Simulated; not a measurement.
# Br³⁺ in [Ar] 3d10 4s2 4p2: an all-electron calculation

Wanted: eigenvalues, radial structure and energy terms of the bromine ion Br3+.

Program: a radial shooting solver on a logarithmic mesh, Libxc functionals. Level of theory: scalar-relativistic Kohn-Sham, RPBE, spin-polarised, spherical densities, point nucleus; open shells are filled with parallel spins first. These are calculated values, not measurements, unless marked.

### 1 The system

```
element       : bromine (Z = 35)
charge        : +3
electrons     : 32
configuration : [Ar] 3d10 4s2 4p2
```

Outer shells as boxes (Hund's rule):

Br³⁺
```
[Ar] core
3d [↑↓][↑↓][↑↓][↑↓][↑↓]
4s [↑↓]
4p [↑ ][↑ ][  ]
```

### 2 The calculation

Input:

```text
Z 35
configuration [Ar] 3d10 4s2 4p2 5s0 4d0 5p0 4f0
relativity scalar-relativistic
functional rpbe,pbe
spin polarised
nucleus point
c 137.035999084
```

Command:

```console
$ python run_ks.py task.json out
```

The same process makes all the runs of this session.

**Question.** What will this run give?

The runs gave:

| quantity | value |
| --- | --- |
| total energy | -2604.16004 hartree |
| exchange-correlation share of it | 3.50 % |
| −T/E | 1.0217 |
| highest occupied level | 4p up, -40.909 eV |
| most extended occupied level | 4p up, <r> = 1.76 bohr |
| radius at density 0.001 e/bohr³ | 3.28 bohr |
| maxima of the radial density | 3 |
| ionisation energy, NIST | 47.78 (exp.) eV |

**Reading.** 4 principal shells are occupied and 3 maxima appear in the radial density; where shells overlap, one shows as a shoulder or not at all. −T/E is 1.022: with relativity the kinetic term as defined here no longer equals −E. The top level binds by 40.909 eV, 86 % of the NIST ionisation energy of 47.78 eV; the potential of a semilocal functional falls off too fast, so its top eigenvalue is too shallow. Open shells are spherical and high-spin; term and fine-structure splittings are not resolved.

**Sources of the measured values.**

NIST reports: ionisation energy of Br³⁺ 47.782 ± 0.012 eV.

Cost: the run behind this took 0.27 s (wall time) on one thread of Arm Neoverse N1. The host was shared, so the time is rough.
